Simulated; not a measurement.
# CH₇BOSi: single points with varied inputs, part 2 of 2

Gaussian basis; the settings change from run to run. The steps go on from the part before.

### 7 revPBE0/6-31++G**

Set apart from the defaults: finite nuclei, D3(BJ) with three-body dispersion, high accuracy.

in.yaml

```yaml
crystal:
  periodic: [false, false, false]
  atoms:
    - {symbol: C, position_ang: [-1.637322, 1.189061, -0.641127]}
    - {symbol: O, position_ang: [-0.344493, 0.795358, -0.216932]}
    - {symbol: B, position_ang: [-0.033148, -0.479071, 0.058590]}
    - {symbol: Si, position_ang: [1.848436, -0.925009, 0.660778]}
    - {symbol: H, position_ang: [-1.553961, 1.668606, -1.617963]}
    - {symbol: H, position_ang: [-2.034741, 1.912308, 0.073104]}
    - {symbol: H, position_ang: [-2.308132, 0.328418, -0.707743]}
    - {symbol: H, position_ang: [-0.886638, -1.325977, -0.059417]}
    - {symbol: H, position_ang: [1.812086, -1.551811, 2.014318]}
    - {symbol: H, position_ang: [2.454585, -1.927912, -0.262569]}
    - {symbol: H, position_ang: [2.748626, 0.259229, 0.719662]}
basis:
  gaussian: {orbitals: "6-31++G**", nuclear_model: gaussian}
hamiltonian: {xc: {name: revPBE0}, dispersion: d3bjatm}
accuracy: high
output: {forces: true}
```

Launch:

```sh
dft run in.yaml --threads 2 --pin off --events-out ev --progress --plain --max-ram 4352MiB
```

The program printed, shortened:

```text
Functional definition: revPBE0
  name "revPBE0"
  cite "Zhang & Yang, Phys. Rev. Lett. 80, 890 (1998) doi:10.1103/PhysRevLett.80.890"
  cite "Adamo & Barone, J. Chem. Phys. 110, 6158 (1999) doi:10.1063/1.478522"
  cite "Perdew, Burke & Ernzerhof, Phys. Rev. Lett. 77, 3865 (1996) doi:10.1103/PhysRevLett.77.3865"
[...]
2649 factors; integrals over basis functions are off by at most 3.6e-9 eV
[...]
mean field -11748.98504496 eV, -431.7672366543 hartree, gradient 2.4e-8 eV, S^2 0.000000; 0 other end points of the search recorded, 0 dependent functions left out
[...]
reference -11748.98505202 eV, -431.7672369138 hartree; 20, 20 occupied and 102, 102 virtual orbitals, 2649 factors
Total energy: -11749.37363379 eV, -431.7815170304 hartree
Atom 0 at    -1.637322     1.189061    -0.641127 Å, force    -0.177876     0.044420    -0.056890 eV/Å
Atom 1 at    -0.344493     0.795358    -0.216932 Å, force     0.145714     0.265898     0.001932 eV/Å
Atom 2 at    -0.033148    -0.479071     0.058590 Å, force     0.011385    -0.280824     0.044159 eV/Å
Atom 3 at     1.848436    -0.925009     0.660778 Å, force     0.043330     0.004232     0.012191 eV/Å
Atom 4 at    -1.553961     1.668606    -1.617963 Å, force     0.015918     0.029119    -0.067620 eV/Å
Atom 5 at    -2.034741     1.912308     0.073104 Å, force    -0.018994     0.047063     0.055541 eV/Å
Atom 6 at    -2.308132     0.328418    -0.707743 Å, force    -0.058184    -0.049697    -0.009354 eV/Å
Atom 7 at    -0.886638    -1.325977    -0.059417 Å, force    -0.025144    -0.032287    -0.001965 eV/Å
Atom 8 at     1.812086    -1.551811     2.014318 Å, force     0.004234    -0.026286     0.048603 eV/Å
Atom 9 at     2.454585    -1.927912    -0.262569 Å, force     0.026420    -0.038894    -0.030003 eV/Å
Atom 10 at     2.748626     0.259229     0.719662 Å, force     0.033196     0.037255     0.003406 eV/Å
Dipole moment:    -0.462087     0.161033    -0.155232 e Å
```

It took 7 s on 2 threads of Intel Xeon Platinum 8488C, shared host; peak memory 0.55 GiB.

Largest force 0.303 eV/Å, dipole 2.47 D.

### 8 r2SCAN50/def2-mTZVP

Set apart from the defaults: multiplicity 3, restricted open-shell orbitals, atoms shaken by 0.03 Å, D4 dispersion.

in.yaml

```yaml
crystal:
  periodic: [false, false, false]
  atoms:
    - {symbol: C, position_ang: [-1.632755, 1.253437, -0.632563]}
    - {symbol: O, position_ang: [-0.341135, 0.800107, -0.218204]}
    - {symbol: B, position_ang: [-0.044771, -0.493658, 0.005210]}
    - {symbol: Si, position_ang: [1.838192, -0.912333, 0.653747]}
    - {symbol: H, position_ang: [-1.599554, 1.665944, -1.591822]}
    - {symbol: H, position_ang: [-2.032090, 1.914488, 0.036668]}
    - {symbol: H, position_ang: [-2.319721, 0.341483, -0.690572]}
    - {symbol: H, position_ang: [-0.879021, -1.316291, -0.078359]}
    - {symbol: H, position_ang: [1.854499, -1.620703, 2.035456]}
    - {symbol: H, position_ang: [2.512350, -1.960283, -0.244903]}
    - {symbol: H, position_ang: [2.741248, 0.310149, 0.747330]}
basis:
  gaussian: {orbitals: def2-mTZVP}
magnetization: {spin_polarized: false, initial_magnetization: 2}
hamiltonian: {xc: {name: r2SCAN50}, dispersion: d4}
```

Same command.

The program printed, shortened:

```text
Functional definition: r2SCAN50
  name "r2SCAN50"
  cite "Bursch, Neugebauer, Ehlert & Grimme, J. Chem. Phys. 156, 134105 (2022) doi:10.1063/5.0086040"
  cite "Furness, Kaplan, Ning, Perdew & Sun, J. Phys. Chem. Lett. 11, 8208 (2020) doi:10.1021/acs.jpclett.0c02405"
  cite "Furness, Kaplan, Ning, Perdew & Sun, J. Phys. Chem. Lett. 11, 9248 (2020) doi:10.1021/acs.jpclett.0c03077"
  parent r2scan
[...]
1162 factors; their error is unknown
[...]
mean field -11744.69947373 eV, -431.6097448164 hartree, gradient 4.8e-5 eV, S^2 2.000000; 0 other end points of the search recorded, 0 dependent functions left out
reference -11744.69948403 eV, -431.6097451950 hartree; 21, 19 occupied and 84, 86 virtual orbitals, 1162 factors
Total energy: -11744.75578262 eV, -431.6118141300 hartree
```

It took 3.6 s on 2 threads of Intel Xeon Platinum 8488C, shared host; peak memory 0.43 GiB.

### 9 PBE-QIDH/aug-cc-pVDZ

Set apart from the defaults: a grid of angular degree 11, a point charge of 0.50 e beside it, relativity set to scalar, the search for lower states set to light.

in.yaml

```yaml
crystal:
  periodic: [false, false, false]
  atoms:
    - {symbol: C, position_ang: [-1.637322, 1.189061, -0.641127]}
    - {symbol: O, position_ang: [-0.344493, 0.795358, -0.216932]}
    - {symbol: B, position_ang: [-0.033148, -0.479071, 0.058590]}
    - {symbol: Si, position_ang: [1.848436, -0.925009, 0.660778]}
    - {symbol: H, position_ang: [-1.553961, 1.668606, -1.617963]}
    - {symbol: H, position_ang: [-2.034741, 1.912308, 0.073104]}
    - {symbol: H, position_ang: [-2.308132, 0.328418, -0.707743]}
    - {symbol: H, position_ang: [-0.886638, -1.325977, -0.059417]}
    - {symbol: H, position_ang: [1.812086, -1.551811, 2.014318]}
    - {symbol: H, position_ang: [2.454585, -1.927912, -0.262569]}
    - {symbol: H, position_ang: [2.748626, 0.259229, 0.719662]}
basis:
  gaussian: {orbitals: aug-cc-pVDZ, final_grid: {core_spheres: 5, valence_spheres: 4, degree: 11}, point_charges: [{charge: 0.50, position_ang: [6.463, 0.623, 0.729]}]}
hamiltonian: {xc: {name: PBE-QIDH}, pseudopotentials: {relativity: scalar}}
scf: {lower_state_search: light}
output: {forces: true}
```

The command is unchanged.

The program printed, shortened:

```text
Functional definition: PBE-QIDH
  name "PBE-QIDH"
  cite "Brémond, Sancho-García, Pérez-Jiménez & Adamo, J. Chem. Phys. 141, 031101 (2014) doi:10.1063/1.4890314"
  cite "Perdew, Burke & Ernzerhof, Phys. Rev. Lett. 77, 3865 (1996) doi:10.1103/PhysRevLett.77.3865"
[...]
1550 factors; integrals over basis functions are off by at most 6.7e-4 eV
[...]
mean field -11751.99669301 eV, -431.8779126785 hartree, gradient 4.9e-6 eV, S^2 0.000000; 0 other end points of the search recorded, 0 dependent functions left out
8 core orbitals not correlated: weight in the atoms' cores, before any rotation towards them, 1.000 or more for the frozen orbitals, at most 0.000 for the correlated occupied ones
reference -11751.99671428 eV, -431.8779134604 hartree; 12, 12 occupied and 139, 139 virtual orbitals, 1550 factors
second order -16.77852014 eV of doubles, -0.00000000 eV of singles
[...]
Atom 1 at    -0.344493     0.795358    -0.216932 Å, force     0.348735     0.233272     0.059567 eV/Å
Atom 2 at    -0.033148    -0.479071     0.058590 Å, force    -0.169934    -0.134825    -0.037400 eV/Å
Atom 3 at     1.848436    -0.925009     0.660778 Å, force    -0.177910    -0.141592     0.019373 eV/Å
Atom 4 at    -1.553961     1.668606    -1.617963 Å, force     0.013496     0.030136    -0.085525 eV/Å
Atom 5 at    -2.034741     1.912308     0.073104 Å, force    -0.030558     0.051897     0.067675 eV/Å
Atom 6 at    -2.308132     0.328418    -0.707743 Å, force    -0.004366    -0.098615     0.012844 eV/Å
Atom 7 at    -0.886638    -1.325977    -0.059417 Å, force     0.012523    -0.012800     0.006330 eV/Å
Atom 8 at     1.812086    -1.551811     2.014318 Å, force     0.057726     0.007666     0.041660 eV/Å
Atom 9 at     2.454585    -1.927912    -0.262569 Å, force     0.082519    -0.011513    -0.032845 eV/Å
Atom 10 at     2.748626     0.259229     0.719662 Å, force     0.126471     0.098314     0.002280 eV/Å
Dipole moment:    -0.593643     0.135614    -0.164928 e Å
```

Wall time 6.5 s (2 threads of Intel Xeon Platinum 8488C, shared host); peak memory 0.57 GiB.

Largest force 0.424 eV/Å, dipole 3.03 D.

### 10 wB97X/aug-cc-pVDZ

Set apart from the defaults: atoms shaken by 0.08 Å.

in.yaml

```yaml
crystal:
  periodic: [false, false, false]
  atoms:
    - {symbol: C, position_ang: [-1.765309, 1.166159, -0.588558]}
    - {symbol: O, position_ang: [-0.241175, 0.832196, -0.258518]}
    - {symbol: B, position_ang: [-0.082367, -0.391268, 0.022292]}
    - {symbol: Si, position_ang: [1.853626, -1.094855, 0.688559]}
    - {symbol: H, position_ang: [-1.468850, 1.523152, -1.821193]}
    - {symbol: H, position_ang: [-2.053894, 1.852913, 0.105222]}
    - {symbol: H, position_ang: [-2.389943, 0.315547, -0.685801]}
    - {symbol: H, position_ang: [-1.019067, -1.448497, -0.098076]}
    - {symbol: H, position_ang: [1.778176, -1.605809, 2.010227]}
    - {symbol: H, position_ang: [2.440742, -1.895549, -0.265550]}
    - {symbol: H, position_ang: [2.707979, 0.098952, 0.714601]}
basis:
  gaussian: {orbitals: aug-cc-pVDZ}
hamiltonian: {xc: {name: wB97X}}
output: {forces: true}
```

Same command.

The program printed, shortened:

```text
Functional definition: wB97X
  name "wB97X"
  cite "Chai & Head-Gordon, J. Chem. Phys. 128, 084106 (2008) doi:10.1063/1.2834918"
  cite "Becke, J. Chem. Phys. 107, 8554 (1997) doi:10.1063/1.475007"
[...]
  # The coefficients of nought are those of the uniform gas.
[...]
      + exact_x_lr(omega)
[...]
      + integral(e_c_pw_opposite_spin*poly(b97_u_opposite, 1, cos1, cos2, cos3, cos4))
1390 factors; their error is unknown
676 factors; integrals over basis functions are off by at most 5.9e-6 eV
[...]
mean field -11749.27067775 eV, -431.7777334657 hartree, gradient 8.0e-5 eV, S^2 0.000000; 0 other end points of the search recorded, 0 dependent functions left out
[...]
reference -11749.27060314 eV, -431.7777307237 hartree; 20, 20 occupied and 139, 139 virtual orbitals, 1390 factors
Total energy: -11749.27060314 eV, -431.7777307237 hartree
[...]
Atom 1 at    -0.241175     0.832196    -0.258518 Å, force    -4.180712     3.350205    -0.628216 eV/Å
Atom 2 at    -0.082367    -0.391268     0.022292 Å, force     1.182645    -6.991909     1.301024 eV/Å
Atom 3 at     1.853626    -1.094855     0.688559 Å, force    -2.409902     3.055754    -0.321729 eV/Å
Atom 4 at    -1.468850     1.523152    -1.821193 Å, force    -1.777091    -0.351148     3.966926 eV/Å
Atom 5 at    -2.053894     1.852913     0.105222 Å, force    -0.905504     2.516504     1.798444 eV/Å
Atom 6 at    -2.389943     0.315547    -0.685801 Å, force    -0.348005    -1.336920     0.334319 eV/Å
Atom 7 at    -1.019067    -1.448497    -0.098076 Å, force     1.331049     2.297598     0.156901 eV/Å
Atom 8 at     1.778176    -1.605809     2.010227 Å, force    -0.022948    -0.881257     1.400102 eV/Å
Atom 9 at     2.440742    -1.895549    -0.265550 Å, force     1.050052    -2.000230    -1.677151 eV/Å
Atom 10 at     2.707979     0.098952     0.714601 Å, force     0.490265     0.515689     0.199457 eV/Å
Dipole moment:    -0.546838     0.196460    -0.125743 e Å
```

Wall time 7 s (2 threads of Intel Xeon Platinum 8488C, shared host); peak memory 0.55 GiB.

Largest force 8.598 eV/Å, dipole 2.86 D.

### 11 The runs in one table

```
               level  charge  multiplicity               geometry  functions  energy (eV)   time
PBE0-DH/x2c-TZVPPall       0             1                relaxed        233   -11764.202   13 s
    r2SCAN/def2-SVPD       0             1                 scaled        143   -11733.803  3.5 s
     SVWN5/def2-TZVP       0             1                relaxed        172   -11688.981  1.4 s
     r2SCANh/cc-pVTZ       0             1                relaxed        222   -11750.847  3.2 s
     r2SCAN0/pcseg-2       0             1                relaxed        222   -11750.602  5.5 s
   revPBE0/6-31++G**       0             1                relaxed        122   -11749.374    7 s
 r2SCAN50/def2-mTZVP       0             3                 shaken        105   -11744.756  3.6 s
PBE-QIDH/aug-cc-pVDZ       0             1  relaxed, point charge        159   -11757.590  6.5 s
   wB97X/aug-cc-pVDZ       0             1                 shaken        159   -11749.271    7 s
```

### 12 Results

What follows sums up all 2 parts.

| quantity | value |
| --- | --- |
| runs | 9 |
| quickest | SVWN5/def2-TZVP, 1.4 s |
| slowest | PBE0-DH/x2c-TZVPPall, 13 s |
| spread of total energies, same state and geometry | 75.2 eV |
| dipole, same state and geometry | 2.37 to 2.47 D |

**Reading.** Run time spans a factor of 10, from SVWN5/def2-TZVP to PBE0-DH/x2c-TZVPPall. The jobs differ in tasks and options as well as level. The totals spread over 75 eV; they can't be compared across methods or bases. Some of these runs are scalar-relativistic and others not, which shifts the totals of all-electron atoms past neon by eV; core potentials, where a basis has them, take the core out of the total altogether. At the PBE0-D4/def2-TZVP geometry and in the same state, runs without warnings or point charges leave forces up to 0.49 eV/Å (SVWN5/def2-TZVP), against 8.6 eV/Å where the atoms were moved. At that geometry and state the dipole changes by 4 % between the lowest and highest value.
